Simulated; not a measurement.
# MnGa4: convergence and cost

Aim, for MnGa4: see how the k-point mesh shifted by half a step moves the results.

Computed with an electronic-structure code (DFT r2SCAN, scalar-relativistic, plane waves, PAW, unless a step's input says otherwise).

2 further runs of the same task are left out: 1 that didn't finish, 1 set aside as unsound or not needed. Runs told in other sessions of the task aren't counted.

### Step 1. Starting point

It takes space group Im-3m (No. 229, cubic). Conventional cell: a = 5.544 Å, b = 5.544 Å, c = 5.544 Å, α = 90.00°, β = 90.00°, γ = 90.00°. Around Mn (site symmetry m-3m) lie 8 Ga at 2.40 Å. Around Ga (site symmetry -3m) lie 2 Mn at 2.40 Å.

As a file:

```cif
data_structure
_symmetry_space_group_name_H-M 'P 1'
_symmetry_Int_Tables_number 1
_cell_length_a 4.8010
_cell_length_b 4.8010
_cell_length_c 4.8010
_cell_angle_alpha 109.471
_cell_angle_beta 109.471
_cell_angle_gamma 109.471
_cell_volume 85.19
loop_
_atom_site_label
_atom_site_type_symbol
_atom_site_fract_x
_atom_site_fract_y
_atom_site_fract_z
_atom_site_occupancy
Mn1 Mn 0.00000 0.00000 0.00000 1
Ga1 Ga 0.00000 0.00000 0.50000 1
Ga2 Ga 0.00000 0.50000 0.00000 1
Ga3 Ga 0.50000 0.00000 0.00000 1
Ga4 Ga 0.50000 0.50000 0.50000 1
```

Source of the structure: the Materials Project (structure only). It is taken as it stands there.

### Step 2. The base input

Input file input.yaml:

```yaml
crystal:
  lattice:
    - [-2.77186439, 2.77186439, 2.77186439]
    - [2.77186439, -2.77186439, 2.77186439]
    - [2.77186439, 2.77186439, -2.77186439]
  atoms:
    - { symbol: Mn, position: [0.0, 0.0, 0.0], spin: 1.24 }
    - { symbol: Ga, position: [0.0, 0.0, 0.5] }
    - { symbol: Ga, position: [0.0, 0.5, 0.0] }
    - { symbol: Ga, position: [0.5, 0.0, 0.0] }
    - { symbol: Ga, position: [0.5, 0.5, 0.5] }
basis:
  ecutwfc: 500
kpoints:
  mp_grid: { grid: [10, 10, 10] }
hamiltonian:
  xc: r2scan
scf:
  occupations: { method: gaussian, width: 0.1 }
output:
  forces: true
  stress: true
  eigenvalues: true
  populations: true
magnetization:
  spin_polarized: true
```


### Step 3. K-point mesh shifted by half a step: 4×4×4

input.yaml, as its differences from that of step 2:

```diff
@@ -6,3 +6,3 @@
   atoms:
-    - { symbol: Mn, position: [0.0, 0.0, 0.0], spin: 1.24 }
+    - { symbol: Mn, position: [0.0, 0.0, 0.0], spin: 1.26 }
     - { symbol: Ga, position: [0.0, 0.0, 0.5] }
@@ -14,3 +14,3 @@
 kpoints:
-  mp_grid: { grid: [10, 10, 10] }
+  mp_grid: { grid: [4, 4, 4], shift: [0.5, 0.5, 0.5] }
 hamiltonian:
```

Started as:

```
> dft run input.yaml --threads 1 --pin off --max-ram 2560MiB --backend cpu --events-out ev --progress --plain --runs-dir out
```

Log (excerpt; [...] marks lines left out):

```text
Warning: RAYON_NUM_THREADS=1 ignored (pool sized by the plan → 1); use --threads N
[...]
Pseudopotentials: kind: paw
Pseudopotential: Mn, paw, valence charge 15, recommended cutoff 500 eV (meta_gga), Mn.paw
Pseudopotential: Ga, paw, valence charge 13, recommended cutoff 500 eV (meta_gga), Ga.paw
Functional definition: r2SCAN
[...]
Crystal: 5 atoms, lattice volume = 85.188 Å³
Basis set: ecut = 500 eV, 2171 PW (Γ), exchange–correlation on 144×144×144 points (64 copies of the dense FFT grid, shifted against one another)
Bands: 41, of which v1, the nominal top of the filled ones, is band 34 counted from 1 (33 counted from 0)
Symmetry: 48 space group operations
Space group: Im-3m (ITA 229), of the structure as read, at distance tolerance 4.4e-5 Å
Magnetic group: BNS 229.140 (UNI 1642), of the structure as read, at distance tolerance 4.4e-5 Å
k-points: 6 of 64
[...]
Starting moments: Σ|m| = 1.26 μB on 1 of 5 sites
[...]
SCF iter   1: F=—  HF=-19064.453825 eV  |F-HF|=—  |Δ(HF+E_count)|=         —  Δρ=2.59e-2 (↑2.59e-2 ↓2.42e-2)  dr2=2.57e0  dr2_τ=1.56e-2  dr2_m=4.16e-2  M=0.753 μB ∫|m|=1.353 μB  β_m=0.75  ethr=3.10e-3  ⟨swp⟩=5.4  Hψ=1655  notcnv=0  defer=2
[...]
spin=Collinear: Kerker preconditioning applied to the charge; magnetization (m = ρ↑ − ρ↓) channel mixes plain (no charge-response kernel on spin).
[...]
SCF converged after 20 iterations
Magnetization: 0.7134 μB (33.8567 up, 33.1433 down)
Absolute magnetization: 1.2451 μB (∫|ρ↑−ρ↓|, with the PAW one-centre terms)
Spin contamination: 0.1129 ħ² per cell (⟨S²⟩ above its minimum at these occupations)
Per-site moments (μB) at R_I (Å): [(0.9375685540306364, 0.990208303254001), (-0.02531821349969895, 0.990208303254001), (-0.02531821349969904, 0.990208303254001), (-0.025318213499699302, 0.990208303254001), (-0.025318213499699132, 0.990208303254001)]
Free energy (F): -19065.540809 eV
[...]
E sigma→0 (E₀):  -19065.533041 eV
Entropy (-TS):   -0.015535 eV (-3.107 meV/atom)
Fermi energy:    10.909707 eV
[...]
--- Forces (eV/Å), atoms counted from 1 ---
  atom   1  Mn    -0.00000000     0.00000000    -0.00000000
  atom   2  Ga     0.00000000     0.00000000     0.00000000
  atom   3  Ga     0.00000000    -0.00000000     0.00000000
  atom   4  Ga     0.00000000    -0.00000000     0.00000000
  atom   5  Ga    -0.00000000    -0.00000000     0.00000000
[...]
--- Stress (GPa, compression-positive) ---
        0.008283       0.000000      -0.000000
       -0.000000       0.008283      -0.000000
       -0.000000      -0.000000       0.008283
  P = ⅓ Tr σ = 0.0083 GPa (0.083 kbar)
--- Band table (eV; the first three rows and the last of 12) ---
[...]
--- Löwdin populations: 5 sites ---
  site symbol       q [e]    m [muB]
     0     Mn     14.5451     0.9872
     1     Ga     13.0787    -0.0645
     2     Ga     13.0787    -0.0645
     3     Ga     13.0787    -0.0645
     4     Ga     13.0787    -0.0645
  spilling = 0.002092 (of n_electrons = 67.000000)
```

Wall time 32 s (1 thread of Intel Xeon at 2.50GHz (Skylake/Cascade Lake), shared host); peak memory 0.62 GiB.

Read-out: -3813.1066 eV/atom at zero smearing, pressure 0.01 GPa and no gap on the mesh. Site moments in spheres: Mn +0.94 μB; cell moment 0.71 μB. The log warns that the state wasn't tested for a lower one.

### Step 4. K-point mesh shifted by half a step: 6×6×6

input.yaml, as its differences from that of step 3:

```diff
@@ -14,3 +14,3 @@
 kpoints:
-  mp_grid: { grid: [4, 4, 4], shift: [0.5, 0.5, 0.5] }
+  mp_grid: { grid: [6, 6, 6], shift: [0.5, 0.5, 0.5] }
 hamiltonian:
```

Started as:

```
> dft run input.yaml --threads 1 --pin off --max-ram 2560MiB --backend cpu --events-out ev --progress --plain --runs-dir out
```

Log:

```text
Warning: RAYON_NUM_THREADS=1 ignored (pool sized by the plan → 1); use --threads N
Engine: dft, x86_64-unknown-linux-gnu
[... 4 set-up lines as earlier in the session ...]
  parameter k0 = 0.174
  parameter k1 = 0.065
  parameter a1 = 4.9479
  exchange = r2scan_x(k0 = k0, k1 = k1, a1 = a1)
  correlation = r2scan_c
Crystal: 5 atoms, lattice volume = 85.188 Å³
Basis set: ecut = 500 eV, 2171 PW (Γ), exchange–correlation on 144×144×144 points (64 copies of the dense FFT grid, shifted against one another)
Bands: 41, of which v1, the nominal top of the filled ones, is band 34 counted from 1 (33 counted from 0)
[... 2 set-up lines as earlier in the session ...]
Magnetic group: BNS 229.140 (UNI 1642), of the structure as read, at distance tolerance 4.4e-5 Å
k-points: 14 of 216
Non-local potential: Mn, projectors of the file, l = 0: 3, l = 1: 2, l = 2: 3, l = 3: 1
Non-local potential: Ga, projectors of the file, l = 0: 2, l = 1: 2, l = 2: 3, l = 3: 1
PAW form: soft (Blöchl's): semilocal exchange-correlation on the pseudo side does not see the compensation charge
PAW frozen core: Mn, regenerated for the run's functional (the file was generated under x = pbe(κ = 0.804, μ = 0.2195149727645171), c = pbe(β = 0.06672455060314922))
PAW frozen core: Ga, regenerated for the run's functional (the file was generated under x = pbe(κ = 0.804, μ = 0.2195149727645171), c = pbe(β = 0.06672455060314922))
PAW one-centre angular grid: Mn, 590 points (default); XC on 160 Gauss nodes
PAW one-centre angular grid: Ga, 590 points (default); XC on 160 Gauss nodes
Initial density: superposition of atomic densities (chi_scale 0.1, normalization cell)
Starting moments: Σ|m| = 1.26 μB on 1 of 5 sites
Initial wavefunctions: pseudopotential atomic-orbital guess
Functional: x = r2scan, c = r2scan; τ floored in thin density (d = 2e-4 eV/Å³)
SCF iter   1: F=—  HF=-19064.534114 eV  |F-HF|=—  |Δ(HF+E_count)|=         —  Δρ=2.47e-2 (↑2.47e-2 ↓2.46e-2)  dr2=2.52e0  dr2_τ=1.52e-2  dr2_m=3.49e-2  M=0.814 μB ∫|m|=1.392 μB  β_m=0.85  ethr=3.10e-3  ⟨swp⟩=5.8  Hψ=3854  notcnv=0
Mixer restart at iter 1: flushing history
preconditioner: auto → Kerker (q_TF=auto, 2.621 Å⁻¹)  [metal: Δε(μ)=0.014 eV  Ē_g=14.719 eV  σ=0.100 eV  W_gap=0.08  n_scr=18 (ndim 8)  ℏωp=30.9 eV  f_vac=0.000  D(μ)=2.17/eV (n_scr^D=12)]
spin=Collinear: Kerker preconditioning applied to the charge; magnetization (m = ρ↑ − ρ↓) channel mixes plain (no charge-response kernel on spin).
SCF iter   2: F=—  HF=-19064.553158 eV  |F-HF|=—  |Δ(HF+E_count)|=   1.90e-2  Δρ=1.96e-2 (↑1.96e-2 ↓1.84e-2)  dr2=2.58e0  dr2_τ=2.60e-3  dr2_m=1.07e-2  M=0.814 μB ∫|m|=1.479 μB  β_m=1.00  ethr=3.10e-3  ⟨swp⟩=2.0  Hψ=1511  notcnv=0  defer=57  κ⁻¹=1.0e0(r=1)
SCF iter   3: F=—  HF=-19064.865086 eV  |F-HF|=—  |Δ(HF+E_count)|=   3.12e-1  Δρ=1.82e-2 (↑1.82e-2 ↓1.73e-2)  dr2=2.43e0  dr2_τ=1.59e-3  dr2_m=3.70e-3  M=0.814 μB ∫|m|=1.493 μB  β_m=0.33  ethr=3.10e-3  ⟨swp⟩=2.0  Hψ=1272  notcnv=0  defer=55  κ⁻¹=1.1e-2(r=2)
SCF iter   4: F=—  HF=-19065.189602 eV  |F-HF|=—  |Δ(HF+E_count)|=   3.25e-1  Δρ=1.54e-2 (↑1.54e-2 ↓1.06e-2)  dr2=3.17e-1  dr2_τ=5.23e-3  dr2_m=9.90e-2  M=0.815 μB ∫|m|=1.581 μB  β_m=1.00  ethr=3.10e-3  ⟨swp⟩=3.2  Hψ=2361  notcnv=0  defer=55  κ⁻¹=1.1e-3(r=3)
SCF iter   5: F=—  HF=-19065.202834 eV  |F-HF|=—  |Δ(HF+E_count)|=   1.32e-2  Δρ=8.93e-3 (↑8.93e-3 ↓5.17e-3)  dr2=9.55e-2  dr2_τ=1.16e-3  dr2_m=5.43e-3  M=0.815 μB ∫|m|=1.495 μB  β_m=1.00  ethr=4.73e-4  ⟨swp⟩=2.4  Hψ=2484  notcnv=0  defer=56  κ⁻¹=7.2e-4(r=4)
SCF iter   6: F=—  HF=-19065.253925 eV  |F-HF|=—  |Δ(HF+E_count)|=         —  Δρ=5.78e-3 (↑5.78e-3 ↓4.82e-3)  dr2=6.74e-2  dr2_τ=4.72e-4  dr2_m=2.68e-4  M=0.815 μB ∫|m|=1.460 μB  β_m=1.00  ethr=1.43e-4  ⟨swp⟩=2.5  Hψ=2246  notcnv=0  defer=56
Mixer restart at iter 6: flushing history
SCF iter   7: F=—  HF=-19065.403331 eV  |F-HF|=—  |Δ(HF+E_count)|=   1.49e-1  Δρ=4.88e-3 (↑4.73e-3 ↓4.88e-3)  dr2=7.26e-2  dr2_τ=5.27e-4  dr2_m=1.53e-5  M=0.815 μB ∫|m|=1.458 μB  β_m=1.00  ethr=1.01e-4  ⟨swp⟩=2.0  Hψ=1394  notcnv=0  defer=56  κ⁻¹=1.0e0(r=1)
SCF iter   8: F=—  HF=-19065.385752 eV  |F-HF|=—  |Δ(HF+E_count)|=   1.76e-2  Δρ=4.98e-3 (↑4.86e-3 ↓4.98e-3)  dr2=7.41e-2  dr2_τ=5.62e-4  dr2_m=1.27e-5  M=0.815 μB ∫|m|=1.458 μB  β_m=1.00  ethr=1.01e-4  ⟨swp⟩=1.0  Hψ=1156  notcnv=0  defer=56  κ⁻¹=5.0e-3(r=2)
SCF iter   9: F=—  HF=-19065.602357 eV  |F-HF|=—  |Δ(HF+E_count)|=   2.17e-1  Δρ=1.71e-3 (↑1.71e-3 ↓1.40e-3)  dr2=1.05e-2  dr2_τ=2.70e-5  dr2_m=8.57e-5  M=0.815 μB ∫|m|=1.488 μB  β_m=1.00  ethr=1.01e-4  ⟨swp⟩=2.0  Hψ=2227  notcnv=0  defer=56  κ⁻¹=3.5e-5(r=3)
SCF iter  10: F=—  HF=-19065.631952 eV  |F-HF|=—  |Δ(HF+E_count)|=   2.96e-2  Δρ=5.95e-4 (↑5.95e-4 ↓5.38e-4)  dr2=1.10e-3  dr2_τ=1.08e-5  dr2_m=7.09e-6  M=0.815 μB ∫|m|=1.505 μB  β_m=1.00  ethr=1.56e-5  ⟨swp⟩=2.0  Hψ=2238  notcnv=0  defer=56  κ⁻¹=1.8e-5(r=4)
SCF iter  11: F=—  HF=-19065.632386 eV  |F-HF|=—  |Δ(HF+E_count)|=   4.33e-4  Δρ=3.10e-4 (↑3.07e-4 ↓3.10e-4)  dr2=2.30e-4  dr2_τ=1.52e-6  dr2_m=1.95e-6  M=0.815 μB ∫|m|=1.504 μB  β_m=1.00  ethr=1.64e-6  ⟨swp⟩=2.0  Hψ=1417  notcnv=0  defer=56  κ⁻¹=1.7e-5(r=5)
SCF iter  12: F=—  HF=-19065.632252 eV  |F-HF|=—  |Δ(HF+E_count)|=   1.34e-4  Δρ=1.88e-4 (↑1.88e-4 ↓1.59e-4)  dr2=9.89e-5  dr2_τ=5.98e-7  dr2_m=9.97e-7  M=0.815 μB ∫|m|=1.500 μB  β_m=1.00  ethr=3.43e-7  ⟨swp⟩=2.0  Hψ=2066  notcnv=0  defer=56  κ⁻¹=1.7e-5(r=6)
SCF iter  13: F=—  HF=-19065.632378 eV  |F-HF|=—  |Δ(HF+E_count)|=   1.26e-4  Δρ=1.01e-4 (↑8.48e-5 ↓1.01e-4)  dr2=1.97e-5  dr2_τ=6.32e-8  dr2_m=3.70e-7  M=0.815 μB ∫|m|=1.497 μB  β_m=1.00  ethr=1.48e-7  ⟨swp⟩=2.0  Hψ=2096  notcnv=0  defer=56  κ⁻¹=8.8e-6(r=7)
SCF iter  14: F=—  HF=-19065.632351 eV  |F-HF|=—  |Δ(HF+E_count)|=   2.67e-5  Δρ=3.36e-5 (↑2.88e-5 ↓3.36e-5)  dr2=2.28e-6  dr2_τ=1.96e-8  dr2_m=4.07e-8  M=0.815 μB ∫|m|=1.500 μB  β_m=1.00  ethr=2.95e-8  ⟨swp⟩=2.0  Hψ=2091  notcnv=0  defer=56  κ⁻¹=3.2e-6(r=8)
SCF iter  15: F=—  HF=-19065.632372 eV  |F-HF|=—  |Δ(HF+E_count)|=   2.08e-5  Δρ=2.39e-5 (↑1.56e-5 ↓2.39e-5)  dr2=6.36e-7  dr2_τ=1.20e-8  dr2_m=1.83e-7  M=0.815 μB ∫|m|=1.499 μB  β_m=1.00  ethr=3.40e-9  ⟨swp⟩=2.3  Hψ=2109  notcnv=0  defer=56  κ⁻¹=1.5e-6(r=8)
SCF iter  16: F=—  HF=-19065.632374 eV  |F-HF|=—  |Δ(HF+E_count)|=   2.19e-6  Δρ=1.30e-5 (↑1.27e-5 ↓1.30e-5)  dr2=4.46e-7  dr2_τ=2.12e-9  dr2_m=5.16e-9  M=0.815 μB ∫|m|=1.498 μB  β_m=1.00  ethr=9.49e-10  ⟨swp⟩=2.0  Hψ=2095  notcnv=0  defer=56  κ⁻¹=1.1e-6(r=8)
SCF iter  17: F=—  HF=-19065.632375 eV  |F-HF|=—  |Δ(HF+E_count)|=   7.08e-7  Δρ=1.65e-5 (↑1.65e-5 ↓1.41e-5)  dr2=7.26e-7  dr2_τ=1.78e-9  dr2_m=2.92e-9  M=0.815 μB ∫|m|=1.498 μB  β_m=1.00  ethr=6.65e-10  ⟨swp⟩=2.0  Hψ=1350  notcnv=0  defer=56  κ⁻¹=1.4e-6(r=8)
SCF iter  18: F=—  HF=-19065.632375 eV  |F-HF|=—  |Δ(HF+E_count)|=   5.90e-7  Δρ=7.11e-6 (↑2.93e-6 ↓7.11e-6)  dr2=4.75e-8  dr2_τ=3.77e-10  dr2_m=1.11e-8  M=0.815 μB ∫|m|=1.498 μB  β_m=1.00  ethr=6.65e-10  ⟨swp⟩=2.0  Hψ=2096  notcnv=0  defer=56  κ⁻¹=8.0e-6(r=8)
SCF iter  19: F=—  HF=-19065.632375 eV  |F-HF|=—  |Δ(HF+E_count)|=   4.28e-8  Δρ=2.58e-6 (↑2.58e-6 ↓2.03e-6)  dr2=1.36e-8  dr2_τ=5.43e-11  dr2_m=1.28e-10  M=0.815 μB ∫|m|=1.498 μB  β_m=1.00  ethr=7.09e-11  ⟨swp⟩=2.0  Hψ=2092  notcnv=0  defer=56  κ⁻¹=3.3e-6(r=8)
SCF iter  20: F=-19065.632375 eV  HF=-19065.632375 eV  |F-HF|=1.90e-8  |Δ(HF+E_count)|=   2.17e-8  Δρ=3.58e-6 (↑3.58e-6 ↓3.02e-6)  dr2=4.57e-8  dr2_τ=8.03e-11  dr2_m=7.19e-11  M=0.815 μB ∫|m|=1.498 μB  ethr=2.03e-11  ⟨swp⟩=8.0  Hψ=4199  notcnv=0
SCF 1 converged in 20 iterations: F = -19065.632375 eV  dr2 = 4.57e-8
this state was not tested for a lower state beside it, because the mixer in use, unlike msr1, does not test its closes by its own steps (another_mixer; see scf.mixing.algorithm and scf.lower_state_search)
SCF converged after 20 iterations
Magnetization: 0.8149 μB (33.9074 up, 33.0926 down)
Absolute magnetization: 1.4905 μB (∫|ρ↑−ρ↓|, with the PAW one-centre terms)
Spin contamination: 0.1473 ħ² per cell (⟨S²⟩ above its minimum at these occupations)
Per-site moments (μB) at R_I (Å): [(1.108872296930683, 0.990208303254001), (-0.033100148025619607, 0.990208303254001), (-0.03310014802561954, 0.990208303254001), (-0.033100148025619766, 0.990208303254001), (-0.03310014802562001, 0.990208303254001)]
Free energy (F): -19065.632375 eV
Harris-Foulkes:  -19065.632375 eV  (|F-HF|=1.90e-8)
Internal energy: -19065.622799 eV  (E = F + TS)
E sigma→0 (E₀):  -19065.627587 eV
Entropy (-TS):   -0.009576 eV (-1.915 meV/atom)
Fermi energy:    11.066776 eV
--- Per-component energies (eV) ---
  E_band       = -419.896532
  E_kinetic    = 772.133125
  E_local      = -9722.447858  (includes V_loc(G=0)·N_el)
  E_nonlocal   = 1938.376673
  E_hartree    = 4483.461784
  E_xc         = -363.162309
  E_vxc        = -406.030331  (∫ρ·V_xc dr)
  E_paw        = -9313.306796  (= ΣΔE_a)
  E_vpaw       = -1993.368360  (= ΣTr[D̂ρ^β])
  E_aug_tail   = -0.000143  (compensation charges beyond the density's cutoff)
  E_vtau       = 24.504193  (kinetic-family band-sum trace: ∫τ·v_τ [+ j·A + Jᵃ·Aᵃ] dr)
  E_ewald      = -6857.781953
  E_core_change = -2.895323  (= ΣΔE_core)
  E_smearing   = -0.009576  (= −TS)
  E_closure    = -0.000000  (closes the sum)
  Σ components = -19065.632375   (vs F -19065.632375, Δ=0.00e0)
--- Forces (eV/Å), atoms counted from 1 ---
  atom   1  Mn    -0.00000000     0.00000000    -0.00000000
  atom   2  Ga     0.00000000    -0.00000000    -0.00000000
  atom   3  Ga     0.00000000    -0.00000000     0.00000000
  atom   4  Ga     0.00000000     0.00000000    -0.00000000
  atom   5  Ga     0.00000000    -0.00000000     0.00000000
  max |Σ_I F_I| component: 2.13e-29 eV/Å
--- Stress (GPa, compression-positive) ---
        0.046868       0.000000      -0.000000
        0.000000       0.046868      -0.000000
        0.000000      -0.000000       0.046868
  P = ⅓ Tr σ = 0.0469 GPa (0.469 kbar)
--- Band table (eV; the first three rows and the last of 28) ---
  k-point 0 ↑: bands = ["-71.8994", "-39.4158", "-39.4153", "-39.4153", "-4.6803", "-4.6803", "-4.5830", "-4.5766", "-4.5766", "-4.5223", "-4.5214", "-4.5214", "-4.3799", "-4.3799", "-4.3756", "-4.3742", "-4.3742", "-4.3723", "-4.2522", "-4.2522", "-4.2512", "-4.1321", "-4.1321", "-4.1283", "0.0042", "5.9690", "5.9690", "6.1728", "8.4267", "8.7460", "8.7460", "9.0655", "9.0655", "10.4574", "10.8263", "10.8263", "13.0519", "13.0519", "13.1533", "16.5713", "16.9481"]
  k-point 1 ↑: bands = ["-71.8994", "-39.4164", "-39.4157", "-39.4153", "-4.6395", "-4.5881", "-4.5504", "-4.5303", "-4.5197", "-4.4982", "-4.4607", "-4.4593", "-4.4189", "-4.4080", "-4.3896", "-4.3790", "-4.3560", "-4.3490", "-4.3066", "-4.2741", "-4.2713", "-4.2540", "-4.1920", "-4.1830", "0.8516", "4.1115", "5.3427", "5.5574", "8.2155", "8.6861", "8.7113", "8.9370", "9.0209", "11.2430", "11.3987", "11.8164", "13.6283", "13.9822", "14.5504", "15.4307", "16.2664"]
  k-point 2 ↑: bands = ["-71.8994", "-39.4166", "-39.4160", "-39.4153", "-4.5913", "-4.5901", "-4.4961", "-4.4904", "-4.4828", "-4.4422", "-4.4169", "-4.4139", "-4.4100", "-4.4081", "-4.4063", "-4.3967", "-4.3816", "-4.3816", "-4.3314", "-4.3105", "-4.3067", "-4.2984", "-4.2335", "-4.2199", "2.0589", "2.4605", "5.1057", "5.3380", "8.1112", "8.6912", "8.7880", "8.7974", "8.9513", "11.5555", "11.6053", "12.6151", "13.8473", "14.0612", "15.2977", "15.8280", "16.9417"]
  k-point 13 ↓: bands = ["-70.3044", "-37.8302", "-37.8302", "-37.8302", "-4.6894", "-4.6704", "-4.6704", "-4.5741", "-4.5576", "-4.5576", "-4.4544", "-4.4249", "-4.4249", "-4.4039", "-4.3814", "-4.3814", "-4.3682", "-4.3416", "-4.3416", "-4.2667", "-4.2642", "-4.2206", "-4.1103", "-4.0823", "2.9577", "3.9883", "3.9883", "5.6124", "6.2200", "6.9710", "8.7002", "8.8931", "8.8931", "12.3005", "12.3517", "13.4706", "14.4337", "14.4337", "16.0027", "17.9126", "19.1611"]
--- Löwdin populations: 5 sites ---
  site symbol       q [e]    m [muB]
     0     Mn     14.5315     1.1753
     1     Ga     13.0828    -0.0860
     2     Ga     13.0828    -0.0860
     3     Ga     13.0828    -0.0860
     4     Ga     13.0828    -0.0860
  spilling = 0.002047 (of n_electrons = 67.000000)
```

It took 58 s on 1 thread of Intel Xeon at 2.50GHz (Skylake/Cascade Lake), shared host; peak memory 0.68 GiB.

Read-out: -3813.1255 eV/atom at zero smearing, pressure 0.05 GPa and no gap on the mesh. Site moments in spheres: Mn +1.11 μB; cell moment 0.81 μB. The log warns that the state wasn't tested for a lower one.

(Continued in part 2 of 2.)
